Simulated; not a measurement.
# C6H9BClNSi: a spread of methods and bases, part 2 of 2

Gaussian basis; the settings change from run to run. The steps go on from the part before.

### 8 revPBE/def2-SVPD

Input file in.yaml:

```yaml
crystal:
  periodic: [false, false, false]
  atoms:
    - {symbol: B, position_ang: [2.433597, 0.628004, -0.401773]}
    - {symbol: N, position_ang: [1.088874, 0.477983, -0.784723]}
    - {symbol: Si, position_ang: [0.507903, 1.120246, -2.297917]}
    - {symbol: Cl, position_ang: [-0.689033, 2.749407, -1.946461]}
    - {symbol: C, position_ang: [0.122000, -0.092632, 0.099202]}
    - {symbol: C, position_ang: [-0.135396, 0.507310, 1.325105]}
    - {symbol: C, position_ang: [-1.070420, -0.045091, 2.184985]}
    - {symbol: C, position_ang: [-1.762737, -1.191037, 1.823227]}
    - {symbol: C, position_ang: [-1.510825, -1.785279, 0.596206]}
    - {symbol: C, position_ang: [-0.572042, -1.239802, -0.265165]}
    - {symbol: H, position_ang: [3.189126, 1.161548, -1.159800]}
    - {symbol: H, position_ang: [2.788916, 0.214458, 0.661718]}
    - {symbol: H, position_ang: [-0.333988, 0.124441, -2.994195]}
    - {symbol: H, position_ang: [1.668761, 1.542232, -3.102654]}
    - {symbol: H, position_ang: [0.399180, 1.410832, 1.593214]}
    - {symbol: H, position_ang: [-1.263516, 0.428401, 3.140618]}
    - {symbol: H, position_ang: [-2.496750, -1.619330, 2.495414]}
    - {symbol: H, position_ang: [-2.042967, -2.684162, 0.307166]}
    - {symbol: H, position_ang: [-0.362283, -1.712029, -1.217766]}
basis:
  gaussian: {orbitals: def2-SVPD}
hamiltonian: {xc: {name: revPBE}}
output: {forces: true}
```

Run with:

```sh
$ dft run in.yaml --threads 4 --pin off --events-out ev --progress --plain --max-ram 66560MiB --backend cuda --devices 0, --max-vram 37GiB
```

Output, cut to the lines that bear on the results:

```text
Functional definition: revPBE
  name "revPBE"
  cite "Zhang & Yang, Phys. Rev. Lett. 80, 890 (1998) doi:10.1103/PhysRevLett.80.890"
  cite "Perdew, Burke & Ernzerhof, Phys. Rev. Lett. 77, 3865 (1996) doi:10.1103/PhysRevLett.77.3865"
[...]
2428 factors; their error is unknown
[...]
mean field -28919.22201215 eV, -1062.7618067939 hartree, gradient 3.0e-5 eV, S^2 0.000000; 0 other end points of the search recorded, 0 dependent functions left out
[...]
reference -28919.22209139 eV, -1062.7618097059 hartree; 44, 44 occupied and 239, 239 virtual orbitals, 2428 factors
Total energy: -28919.22209139 eV, -1062.7618097059 hartree
Atom 0 at     2.433597     0.628004    -0.401773 Å, force     0.348239     0.049017     0.065151 eV/Å
Atom 1 at     1.088874     0.477983    -0.784723 Å, force     0.180491    -0.156138     0.292185 eV/Å
[...]
Atom 9 at    -0.572042    -1.239802    -0.265165 Å, force     0.020206    -0.318383    -0.406091 eV/Å
Atom 10 at     3.189126     1.161548    -1.159800 Å, force     0.289607     0.169903    -0.222457 eV/Å
Atom 11 at     2.788916     0.214458     0.661718 Å, force     0.144518    -0.138919     0.335792 eV/Å
Atom 12 at    -0.333988     0.124441    -2.994195 Å, force    -0.198614    -0.209866    -0.178572 eV/Å
Atom 13 at     1.668761     1.542232    -3.102654 Å, force     0.242618     0.103650    -0.209107 eV/Å
Atom 14 at     0.399180     1.410832     1.593214 Å, force     0.256792     0.452936     0.146260 eV/Å
Atom 15 at    -1.263516     0.428401     3.140618 Å, force    -0.100479     0.249548     0.505404 eV/Å
Atom 16 at    -2.496750    -1.619330     2.495414 Å, force    -0.387099    -0.223809     0.351658 eV/Å
Atom 17 at    -2.042967    -2.684162     0.307166 Å, force    -0.276602    -0.477209    -0.151951 eV/Å
Atom 18 at    -0.362283    -1.712029    -1.217766 Å, force     0.097814    -0.249923    -0.466227 eV/Å
Dipole moment:    -0.141238    -0.286360     0.051995 e Å
```

Wall time 3.8 s (1 × H100 (card shared with other runs) with 4 threads of AMD EPYC 7R13, shared host); peak host memory 0.86 GiB.

Largest force 0.952 eV/Å, dipole 1.55 D.

### 9 wB97X-V/def2-SVPD

This run has charge +1, multiplicity 2, atoms shaken by 0.08 Å, density fitting with def2-universal-jkfit.

Input file in.yaml:

```yaml
crystal:
  periodic: [false, false, false]
  atoms:
    - {symbol: B, position_ang: [2.404120, 0.605145, -0.454117]}
    - {symbol: N, position_ang: [0.858490, 0.497671, -0.869693]}
    - {symbol: Si, position_ang: [0.364922, 0.995453, -2.248678]}
    - {symbol: Cl, position_ang: [-0.603251, 2.715091, -1.973146]}
    - {symbol: C, position_ang: [0.150787, -0.070460, 0.119760]}
    - {symbol: C, position_ang: [-0.155155, 0.543676, 1.331310]}
    - {symbol: C, position_ang: [-0.996953, -0.033810, 2.259914]}
    - {symbol: C, position_ang: [-1.846152, -1.123339, 1.850380]}
    - {symbol: C, position_ang: [-1.485311, -1.659596, 0.677241]}
    - {symbol: C, position_ang: [-0.637175, -1.294885, -0.387443]}
    - {symbol: H, position_ang: [3.135971, 1.012113, -1.162011]}
    - {symbol: H, position_ang: [2.822779, 0.061562, 0.760950]}
    - {symbol: H, position_ang: [-0.197635, 0.157173, -2.962627]}
    - {symbol: H, position_ang: [1.671444, 1.533215, -3.076868]}
    - {symbol: H, position_ang: [0.413908, 1.459726, 1.582766]}
    - {symbol: H, position_ang: [-1.326607, 0.407003, 3.133648]}
    - {symbol: H, position_ang: [-2.541399, -1.546056, 2.393480]}
    - {symbol: H, position_ang: [-1.811114, -2.695043, 0.365672]}
    - {symbol: H, position_ang: [-0.427015, -1.738031, -1.342915]}
basis:
  gaussian: {orbitals: def2-SVPD, fitting: {mean_field: def2-universal-jkfit}}
total_charge: 1
magnetization: {spin_polarized: true, initial_magnetization: 1}
hamiltonian: {xc: {name: wB97X-V}}
output: {forces: true}
```

Same command.

Output, cut to the lines that bear on the results:

```text
Functional definition: wB97X-V
  name "wB97X-V"
  cite "Mardirossian & Head-Gordon, Phys. Chem. Chem. Phys. 16, 9904 (2014) doi:10.1039/C3CP54374A"
  cite "Becke, J. Chem. Phys. 107, 8554 (1997) doi:10.1063/1.475007"
  cite "Vydrov & Van Voorhis, J. Chem. Phys. 133, 244103 (2010) doi:10.1063/1.3521275"
[...]
      + integral(e_c_pw_opposite_spin*poly(b97_u_opposite, cos0, cos1)) + vv10(b, c)
1020 factors; integrals over basis functions are off by at most 3.7e-1 eV
1020 factors; integrals over basis functions are off by at most 2.9e-5 eV
[...]
mean field -28906.69931344 eV, -1062.3016061045 hartree, gradient 1.6e-5 eV, S^2 0.780888; 2 other end points of the search recorded, 0 dependent functions left out
[...]
reference -28906.69931001 eV, -1062.3016059784 hartree; 44, 43 occupied and 239, 240 virtual orbitals, 1020 factors
Total energy: -28906.69931001 eV, -1062.3016059784 hartree
[...]
Atom 9 at    -0.637175    -1.294885    -0.387443 Å, force     0.500491     4.002833     5.723758 eV/Å
Atom 10 at     3.135971     1.012113    -1.162011 Å, force     1.906950     1.203654    -2.234980 eV/Å
Atom 11 at     2.822779     0.061562     0.760950 Å, force    -1.308889     1.224513    -2.572746 eV/Å
Atom 12 at    -0.197635     0.157173    -2.962627 Å, force    -4.208614    -5.510135    -4.307435 eV/Å
Atom 13 at     1.671444     1.533215    -3.076868 Å, force    -1.525248    -0.982638     1.068443 eV/Å
Atom 14 at     0.413908     1.459726     1.582766 Å, force    -0.362738    -0.292597    -0.099427 eV/Å
Atom 15 at    -1.326607     0.407003     3.133648 Å, force     0.053276     1.549278     2.319491 eV/Å
Atom 16 at    -2.541399    -1.546056     2.393480 Å, force    -3.999679    -2.178630     3.352822 eV/Å
Atom 17 at    -1.811114    -2.695043     0.365672 Å, force    -0.997483     0.865451     0.947075 eV/Å
Atom 18 at    -0.427015    -1.738031    -1.342915 Å, force    -0.055002    -0.636307    -0.330782 eV/Å
Dipole moment:    -0.099318    -1.019960     0.970881 e Å
```

Wall time 7.5 s (1 × H100 (card shared with other runs) with 4 threads of AMD EPYC 7R13, shared host); peak host memory 1.1 GiB.

Largest force 12.370 eV/Å, ⟨S²⟩ 0.781.

### 10 rPW86-PBE/def2-TZVPP

This run has multiplicity 3, atoms shaken by 0.15 Å.

Input file in.yaml:

```yaml
crystal:
  periodic: [false, false, false]
  atoms:
    - {symbol: B, position_ang: [2.598570, 0.902068, -0.321955]}
    - {symbol: N, position_ang: [0.969688, 0.186655, -0.694618]}
    - {symbol: Si, position_ang: [0.564246, 0.981341, -2.235588]}
    - {symbol: Cl, position_ang: [-0.792332, 2.737598, -2.012572]}
    - {symbol: C, position_ang: [-0.011614, -0.107939, -0.064675]}
    - {symbol: C, position_ang: [-0.029303, 0.433786, 1.428574]}
    - {symbol: C, position_ang: [-1.221850, 0.119377, 2.347395]}
    - {symbol: C, position_ang: [-1.728152, -1.416153, 2.234908]}
    - {symbol: C, position_ang: [-1.518916, -1.693450, 0.544567]}
    - {symbol: C, position_ang: [-0.693992, -1.635515, -0.262830]}
    - {symbol: H, position_ang: [3.424157, 1.156356, -1.005765]}
    - {symbol: H, position_ang: [2.736222, 0.273882, 0.668650]}
    - {symbol: H, position_ang: [-0.147271, -0.054083, -3.110208]}
    - {symbol: H, position_ang: [1.852867, 1.445512, -3.110825]}
    - {symbol: H, position_ang: [0.329252, 1.478107, 1.483530]}
    - {symbol: H, position_ang: [-1.475488, 0.486444, 3.006617]}
    - {symbol: H, position_ang: [-2.667673, -1.611965, 2.549934]}
    - {symbol: H, position_ang: [-2.119069, -2.764643, 0.364994]}
    - {symbol: H, position_ang: [-0.419808, -1.914528, -1.369314]}
basis:
  gaussian: {orbitals: def2-TZVPP}
magnetization: {spin_polarized: true, initial_magnetization: 2}
hamiltonian: {xc: {name: rPW86-PBE}}
output: {forces: true}
```

Same command.

Output, cut to the lines that bear on the results:

```text
Functional definition: rPW86-PBE
  name "rPW86-PBE"
  cite "Murray, Lee & Langreth, J. Chem. Theory Comput. 5, 2754 (2009) doi:10.1021/ct900365q"
  cite "Perdew, Burke & Ernzerhof, Phys. Rev. Lett. 77, 3865 (1996) doi:10.1103/PhysRevLett.77.3865"
  parent pbe
[...]
2517 factors; their error is unknown
[...]
mean field -28964.09687533 eV, -1064.4109275985 hartree, gradient 4.1e-5 eV, S^2 2.016367; 6 other end points of the search recorded, 0 dependent functions left out
[...]
reference -28964.09704068 eV, -1064.4109336750 hartree; 45, 43 occupied and 413, 415 virtual orbitals, 2517 factors
Total energy: -28964.09704068 eV, -1064.4109336750 hartree
Atom 0 at     2.598570     0.902068    -0.321955 Å, force    -4.046536    -2.867105     2.440816 eV/Å
Atom 1 at     0.969688     0.186655    -0.694618 Å, force     9.231447     4.979558    -6.860765 eV/Å
[...]
Atom 9 at    -0.693992    -1.635515    -0.262830 Å, force    11.626618     6.565132   -12.899795 eV/Å
Atom 10 at     3.424157     1.156356    -1.005765 Å, force     1.189391     0.938476    -2.219491 eV/Å
Atom 11 at     2.736222     0.273882     0.668650 Å, force     0.291438     0.466901     0.628120 eV/Å
Atom 12 at    -0.147271    -0.054083    -3.110208 Å, force    -0.016121     0.607005     0.446496 eV/Å
Atom 13 at     1.852867     1.445512    -3.110825 Å, force    -1.376821    -0.427187     1.224375 eV/Å
Atom 14 at     0.329252     1.478107     1.483530 Å, force     0.234730    -0.494328     0.085863 eV/Å
Atom 15 at    -1.475488     0.486444     3.006617 Å, force    -7.309174    12.236783    20.257222 eV/Å
Atom 16 at    -2.667673    -1.611965     2.549934 Å, force    -2.886718    -1.130438     1.268110 eV/Å
Atom 17 at    -2.119069    -2.764643     0.364994 Å, force     0.655746     2.065696     0.601025 eV/Å
Atom 18 at    -0.419808    -1.914528    -1.369314 Å, force    -0.999904    -0.320708     2.324242 eV/Å
Dipole moment:    -0.230407    -0.320784     0.096061 e Å
```

It took 21 s on 1 × H100 (card shared with other runs) with 4 threads of AMD EPYC 7R13, shared host; peak host memory 1.3 GiB.

Largest force 29.244 eV/Å, dipole 1.95 D, ⟨S²⟩ 2.016.

### 11 All runs side by side

```
               level  charge  multiplicity              geometry  functions  energy (eV)   time
     PBE0-DH/cc-pVDZ       0             1                shaken        193   -28915.340   16 s
    BHLYP/def2-TZVPP      -1             2               relaxed        458   -28936.540   23 s
      B2PLYP/pcseg-2       0             1  shaken, point charge        434   -28908.017  5.5 s
   revPBE0/6-31++G**       0             1                shaken        252   -28925.329  8.5 s
    B3LYP/def2-TZVPP       0             1               relaxed        458   -28943.960  4.5 s
    BLYP/aug-pcseg-2       0             1               relaxed        675   -28938.306   12 s
    revPBE/def2-SVPD       0             1               relaxed        283   -28919.222  3.8 s
   wB97X-V/def2-SVPD       1             2                shaken        283   -28906.699  7.5 s
rPW86-PBE/def2-TZVPP       0             3                shaken        458   -28964.097   21 s
```

### 12 Summary of results

What follows sums up all 2 parts.

```
                                         quantity                    value
                                             runs                        9
                                         quickest  revPBE/def2-SVPD, 3.8 s
                                          slowest   BHLYP/def2-TZVPP, 23 s
spread of total energies, same state and geometry                  24.7 eV
                  dipole, same state and geometry           1.43 to 1.55 D
```

In words: BHLYP/def2-TZVPP took 6 times as long as revPBE/def2-SVPD. The jobs differ in tasks and options as well as level. Total energies at one charge and spin differ by 25 eV between levels, so only differences within one level mean anything. At the PBE0-D4/def2-TZVP geometry and in the same state, the sound runs without point charges leave forces up to 0.95 eV/Å (revPBE/def2-SVPD), against 12.8 eV/Å where the atoms were moved. At that geometry and state the dipole changes by 8 % between the lowest and highest value.
